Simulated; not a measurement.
# C4H7FSi: single points with varied inputs

Aim: run C4H7FSi under a spread of inputs, and see what each costs and gives.

Method: the settings change from run to run; program: unnamed code, Gaussian basis.

## (1) The geometry

The structure was relaxed beforehand with PBE0-D4 in a triple-zeta def2 set.

SMILES `C=C[SiH](F)C=C`, 13 atoms, charge 0, spin multiplicity 1.

Atoms are counted from 1 here; the program's logs count them from 0.

Bond lengths: C1–C2 1.331 Å, C1–H7 1.087 Å, C1–H8 1.087 Å, C2–Si3 1.850 Å, C2–H9 1.089 Å, Si3–F4 1.606 Å, Si3–C5 1.852 Å, Si3–H10 1.486 Å, C5–C6 1.331 Å, C5–H11 1.089 Å, C6–H12 1.087 Å, C6–H13 1.087 Å. Angles: C2–C1–H7 122.5°, C2–C1–H8 121.5°, H7–C1–H8 116.0°, C1–C2–Si3 121.7°, C1–C2–H9 118.4°, Si3–C2–H9 119.8°, C2–Si3–F4 110.0°, C2–Si3–C5 111.7°, C2–Si3–H10 108.9°, F4–Si3–C5 107.5°, F4–Si3–H10 106.7°, C5–Si3–H10 111.8°, Si3–C5–C6 122.8°, Si3–C5–H11 118.9°, C6–C5–H11 118.3°, C5–C6–H12 121.7°, C5–C6–H13 122.3°, H12–C6–H13 116.0°.

Geometry (Å):

```
C     0.8314    0.6217   -2.0749
C    -0.1315    0.6828   -1.1582
Si   -0.6955   -0.8199   -0.2386
F    -2.2669   -1.0517   -0.4742
C    -0.4239   -0.6503    1.5853
C     0.3391    0.3028    2.1148
H     1.1833    1.4993   -2.6104
H     1.3120   -0.3184   -2.3329
H    -0.5811    1.6508   -0.9420
H     0.0002   -2.0110   -0.7920
H    -0.8900   -1.3703    2.2571
H     0.8332    1.0472    1.4960
H     0.5100    0.3824    3.1848
```

## (2) wB97M-V/aug-cc-pVDZ

This run has the search for lower states set to off.

File in.yaml:

```yaml
crystal:
  periodic: [false, false, false]
  atoms:
    - {symbol: C, position_ang: [0.831417, 0.621715, -2.074856]}
    - {symbol: C, position_ang: [-0.131464, 0.682763, -1.158170]}
    - {symbol: Si, position_ang: [-0.695500, -0.819942, -0.238570]}
    - {symbol: F, position_ang: [-2.266891, -1.051681, -0.474232]}
    - {symbol: C, position_ang: [-0.423872, -0.650344, 1.585337]}
    - {symbol: C, position_ang: [0.339071, 0.302776, 2.114790]}
    - {symbol: H, position_ang: [1.183346, 1.499289, -2.610385]}
    - {symbol: H, position_ang: [1.312030, -0.318413, -2.332934]}
    - {symbol: H, position_ang: [-0.581123, 1.650784, -0.941979]}
    - {symbol: H, position_ang: [0.000245, -2.010972, -0.792011]}
    - {symbol: H, position_ang: [-0.889997, -1.370299, 2.257052]}
    - {symbol: H, position_ang: [0.833185, 1.047216, 1.496018]}
    - {symbol: H, position_ang: [0.509953, 0.382408, 3.184839]}
basis:
  gaussian: {orbitals: aug-cc-pVDZ}
hamiltonian: {xc: {name: wB97M-V}}
scf: {lower_state_search: off}
output: {forces: true}
```

Command:

```sh
> dft run in.yaml --threads 4 --pin off --events-out ev --progress --plain --max-ram 10444MiB
```

The log of the run (excerpt; [...] marks lines left out):

```text
Functional definition: wB97M-V
  name "wB97M-V"
  cite "Mardirossian & Head-Gordon, J. Chem. Phys. 144, 214110 (2016) doi:10.1063/1.4952647"
  cite "Becke, J. Chem. Phys. 107, 8554 (1997) doi:10.1063/1.475007"
  cite "Vydrov & Van Voorhis, J. Chem. Phys. 133, 244103 (2010) doi:10.1063/1.3521275"
  # Of w^i u^j: cxij and so on, Table III.
[...]
  gx(w, u) = 1 - cx + cx01*u + cx10*w
  gss(w, u) = css00 + css04*u^4 + css10*w + css20*w^2 + css43*w^4*u^3
  gos(w, u) = cos00 + cos10*w + (cos20 + cos21*u)*w^2 + (cos60 + cos61*u)*w^6
[...]
      + integral(e_c_pw_mod_opposite_spin*gos(b97_w_opposite, b97_u_opposite)) + vv10(b, c)
[...]
2030 factors; integrals over basis functions are off by at most 6.8e-4 eV
894 factors; integrals over basis functions are off by at most 1.9e-6 eV
[...]
mean field -14854.43650734 eV, -545.8904729462 hartree, gradient 3.8e-6 eV, S^2 0.000000; 0 other end points of the search recorded, 0 dependent functions left out
[...]
reference -14854.43665268 eV, -545.8904782871 hartree; 27, 27 occupied and 178, 178 virtual orbitals, 2030 factors
Total energy: -14854.43665268 eV, -545.8904782871 hartree
Atom 0 at     0.831417     0.621715    -2.074856 Å, force     0.240405    -0.019022    -0.228454 eV/Å
Atom 1 at    -0.131464     0.682763    -1.158170 Å, force    -0.228060     0.076822     0.186091 eV/Å
Atom 2 at    -0.695500    -0.819942    -0.238570 Å, force     1.504864     0.020534     0.128455 eV/Å
Atom 3 at    -2.266891    -1.051681    -0.474232 Å, force    -1.615857    -0.226032    -0.232794 eV/Å
Atom 4 at    -0.423872    -0.650344     1.585337 Å, force    -0.214400    -0.228369    -0.029723 eV/Å
Atom 5 at     0.339071     0.302776     2.114790 Å, force     0.188561     0.238333     0.114614 eV/Å
Atom 6 at     1.183346     1.499289    -2.610385 Å, force     0.057348     0.169006    -0.092638 eV/Å
Atom 7 at     1.312030    -0.318413    -2.332934 Å, force     0.092202    -0.178308    -0.050537 eV/Å
Atom 8 at    -0.581123     1.650784    -0.941979 Å, force    -0.086683     0.194203     0.037010 eV/Å
Atom 9 at     0.000245    -2.010972    -0.792011 Å, force     0.024319    -0.063204    -0.038297 eV/Å
Atom 10 at    -0.889997    -1.370299     2.257052 Å, force    -0.084510    -0.134546     0.128285 eV/Å
Atom 11 at     0.833185     1.047216     1.496018 Å, force     0.095283     0.144100    -0.118298 eV/Å
Atom 12 at     0.509953     0.382408     3.184839 Å, force     0.026527     0.006484     0.196287 eV/Å
Dipole moment:     0.381166     0.206498     0.090970 e Å
Checks for a lower state left out: stability, starts, cluster_reference, orbital_swaps, neighbouring_geometries, increment
```

Run time: 9.5 s. Hardware: 4 threads of Arm Neoverse V2, shared host; peak memory 0.88 GiB.

Largest force 1.648 eV/Å, dipole 2.13 D.

## (3) SPW92/6-31++G**

This run has a grid of angular degree 23, finite nuclei.

Edit in.yaml of step 2 so:

```diff
@@ -17,5 +17,3 @@
 basis:
-  gaussian: {orbitals: aug-cc-pVDZ}
-hamiltonian: {xc: {name: wB97M-V}}
-scf: {lower_state_search: off}
-output: {forces: true}
+  gaussian: {orbitals: "6-31++G**", final_grid: {core_spheres: 8, valence_spheres: 7, degree: 23}, nuclear_model: gaussian}
+hamiltonian: {xc: {name: SPW92}}
```

The command is unchanged.

The log of the run:

```text
Functional definition: SPW92
  name "SPW92"
  cite "Dirac, Proc. Camb. Phil. Soc. 26, 376 (1930) doi:10.1017/S0305004100016108"
  cite "Slater, Phys. Rev. 81, 385 (1951) doi:10.1103/PhysRev.81.385"
  cite "Perdew & Wang, Phys. Rev. B 45, 13244 (1992) doi:10.1103/PhysRevB.45.13244"
  exchange = slater_x
  correlation = pw_c
1585 factors; their error is unknown
mean field evaluation 1: about -14748.5205 eV, gradient 8.8e1 eV
mean field evaluation 2: about -14715.9625 eV, gradient 1.4e2 eV
mean field evaluation 4: about -14767.4526 eV, gradient 1.4e1 eV
mean field evaluation 8: about -14767.9305 eV, gradient 7.9e-2 eV
mean field evaluation 16: about -14767.8354 eV, gradient 2.1e-4 eV
mean field -14767.83536644 eV, -542.7079397183 hartree, gradient 7.4e-5 eV, S^2 0.000000; 0 other end points of the search recorded, 0 dependent functions left out
reference -14767.83546776 eV, -542.7079434418 hartree; 27, 27 occupied and 133, 133 virtual orbitals, 1585 factors
Total energy: -14767.83546776 eV, -542.7079434418 hartree
```

Wall time 0.6 s (4 threads of Arm Neoverse V2, shared host).

## (4) RPA/pcseg-2

Edit in.yaml of step 3 so:

```diff
@@ -17,3 +17,4 @@
 basis:
-  gaussian: {orbitals: "6-31++G**", final_grid: {core_spheres: 8, valence_spheres: 7, degree: 23}, nuclear_model: gaussian}
-hamiltonian: {xc: {name: SPW92}}
+  gaussian: {orbitals: pcseg-2}
+hamiltonian: {xc: {name: HF}}
+correlation: {method: rpa}
```

The command is unchanged.

The log of the run:

```text
Functional definition: HF
  name "HF"
  cite "Fock, Z. Phys. 61, 126 (1930) doi:10.1007/BF01340294"
  parent pbe
  exchange = exact_x
  correlation = 0
1667 factors; integrals over basis functions are off by at most 1.1e-3 eV
mean field evaluation 1: about -14799.7134 eV, gradient 4.3e1 eV
mean field evaluation 2: about -14800.0046 eV, gradient 4.3e1 eV
mean field evaluation 4: about -14804.4257 eV, gradient 4.4e0 eV
mean field evaluation 8: about -14804.4829 eV, gradient 1.5e-1 eV
mean field -14804.48304030 eV, -544.0547168919 hartree, gradient 2.9e-6 eV, S^2 0.000000; 0 other end points of the search recorded, 0 dependent functions left out
10 core orbitals not correlated: weight in the atoms' cores, before any rotation towards them, 1.000 or more for the frozen orbitals, at most 0.000 for the correlated occupied ones
reference -14804.48304030 eV, -544.0547168919 hartree; 17, 17 occupied and 255, 255 virtual orbitals, 1667 factors
Total energy: -14836.93409366 eV, -545.2472711070 hartree
```

It took 4.6 s on 4 threads of Arm Neoverse V2, shared host; peak memory 0.73 GiB.

## (5) r2SCANh/6-31G*

This run has charge +1, multiplicity 2, atoms shaken by 0.08 Å, a grid of angular degree 23, finite nuclei, high accuracy.

File in.yaml:

```yaml
crystal:
  periodic: [false, false, false]
  atoms:
    - {symbol: C, position_ang: [0.772675, 0.715207, -2.113995]}
    - {symbol: C, position_ang: [-0.207920, 0.841837, -1.125439]}
    - {symbol: Si, position_ang: [-0.732904, -0.834340, -0.098043]}
    - {symbol: F, position_ang: [-2.258477, -1.083407, -0.440526]}
    - {symbol: C, position_ang: [-0.510484, -0.664837, 1.612835]}
    - {symbol: C, position_ang: [0.219077, 0.346087, 2.046481]}
    - {symbol: H, position_ang: [1.190325, 1.425941, -2.670904]}
    - {symbol: H, position_ang: [1.327881, -0.383849, -2.478254]}
    - {symbol: H, position_ang: [-0.484525, 1.635266, -0.967595]}
    - {symbol: H, position_ang: [-0.050376, -2.079230, -0.872600]}
    - {symbol: H, position_ang: [-0.933205, -1.320820, 2.341350]}
    - {symbol: H, position_ang: [0.761604, 1.215713, 1.419394]}
    - {symbol: H, position_ang: [0.514024, 0.439599, 3.288914]}
basis:
  gaussian: {orbitals: "6-31G*", final_grid: {core_spheres: 8, valence_spheres: 7, degree: 23}, nuclear_model: gaussian}
total_charge: 1
magnetization: {spin_polarized: true, initial_magnetization: 1}
hamiltonian: {xc: {name: r2SCANh}}
accuracy: high
output: {forces: true}
```

Launched as before.

The log of the run (excerpt; [...] marks lines left out):

```text
Functional definition: r2SCANh
  name "r2SCANh"
  cite "Bursch, Neugebauer, Ehlert & Grimme, J. Chem. Phys. 156, 134105 (2022) doi:10.1063/5.0086040"
  cite "Furness, Kaplan, Ning, Perdew & Sun, J. Phys. Chem. Lett. 11, 8208 (2020) doi:10.1021/acs.jpclett.0c02405"
  cite "Furness, Kaplan, Ning, Perdew & Sun, J. Phys. Chem. Lett. 11, 9248 (2020) doi:10.1021/acs.jpclett.0c03077"
  parent r2scan
[...]
2517 factors; integrals over basis functions are off by at most 4.1e-9 eV
[...]
mean field -14838.21474668 eV, -545.2943342374 hartree, gradient 9.8e-8 eV, S^2 0.759184; 6 other end points of the search recorded, 0 dependent functions left out
[...]
reference -14838.21474866 eV, -545.2943343102 hartree; 27, 26 occupied and 81, 82 virtual orbitals, 2517 factors
Total energy: -14838.21474866 eV, -545.2943343102 hartree
[...]
Atom 3 at    -2.258477    -1.083407    -0.440526 Å, force    -0.657209     0.302481    -0.150855 eV/Å
Atom 4 at    -0.510484    -0.664837     1.612835 Å, force    -0.008293    -0.035689     1.014750 eV/Å
Atom 5 at     0.219077     0.346087     2.046481 Å, force     3.635124     3.649366     3.878502 eV/Å
Atom 6 at     1.190325     1.425941    -2.670904 Å, force     1.654038     3.854364    -1.832830 eV/Å
Atom 7 at     1.327881    -0.383849    -2.478254 Å, force    -2.221237     3.058283     1.371871 eV/Å
Atom 8 at    -0.484525     1.635266    -0.967595 Å, force    -6.341223    15.713518     3.041517 eV/Å
Atom 9 at    -0.050376    -2.079230    -0.872600 Å, force    -0.316058     1.685894     0.952527 eV/Å
Atom 10 at    -0.933205    -1.320820     2.341350 Å, force    -0.381685    -0.608686     0.415301 eV/Å
Atom 11 at     0.761604     1.215713     1.419394 Å, force    -1.555822    -2.101189     1.240111 eV/Å
Atom 12 at     0.514024     0.439599     3.288914 Å, force    -0.888996    -0.186717    -3.818049 eV/Å
Dipole moment:     0.918976     0.625041    -0.198746 e Å
```

Run time: 8 s. Hardware: 4 threads of Arm Neoverse V2, shared host; peak memory 0.58 GiB.

Largest force 18.538 eV/Å, ⟨S²⟩ 0.759.

(Part 1 of 2 ends here.)
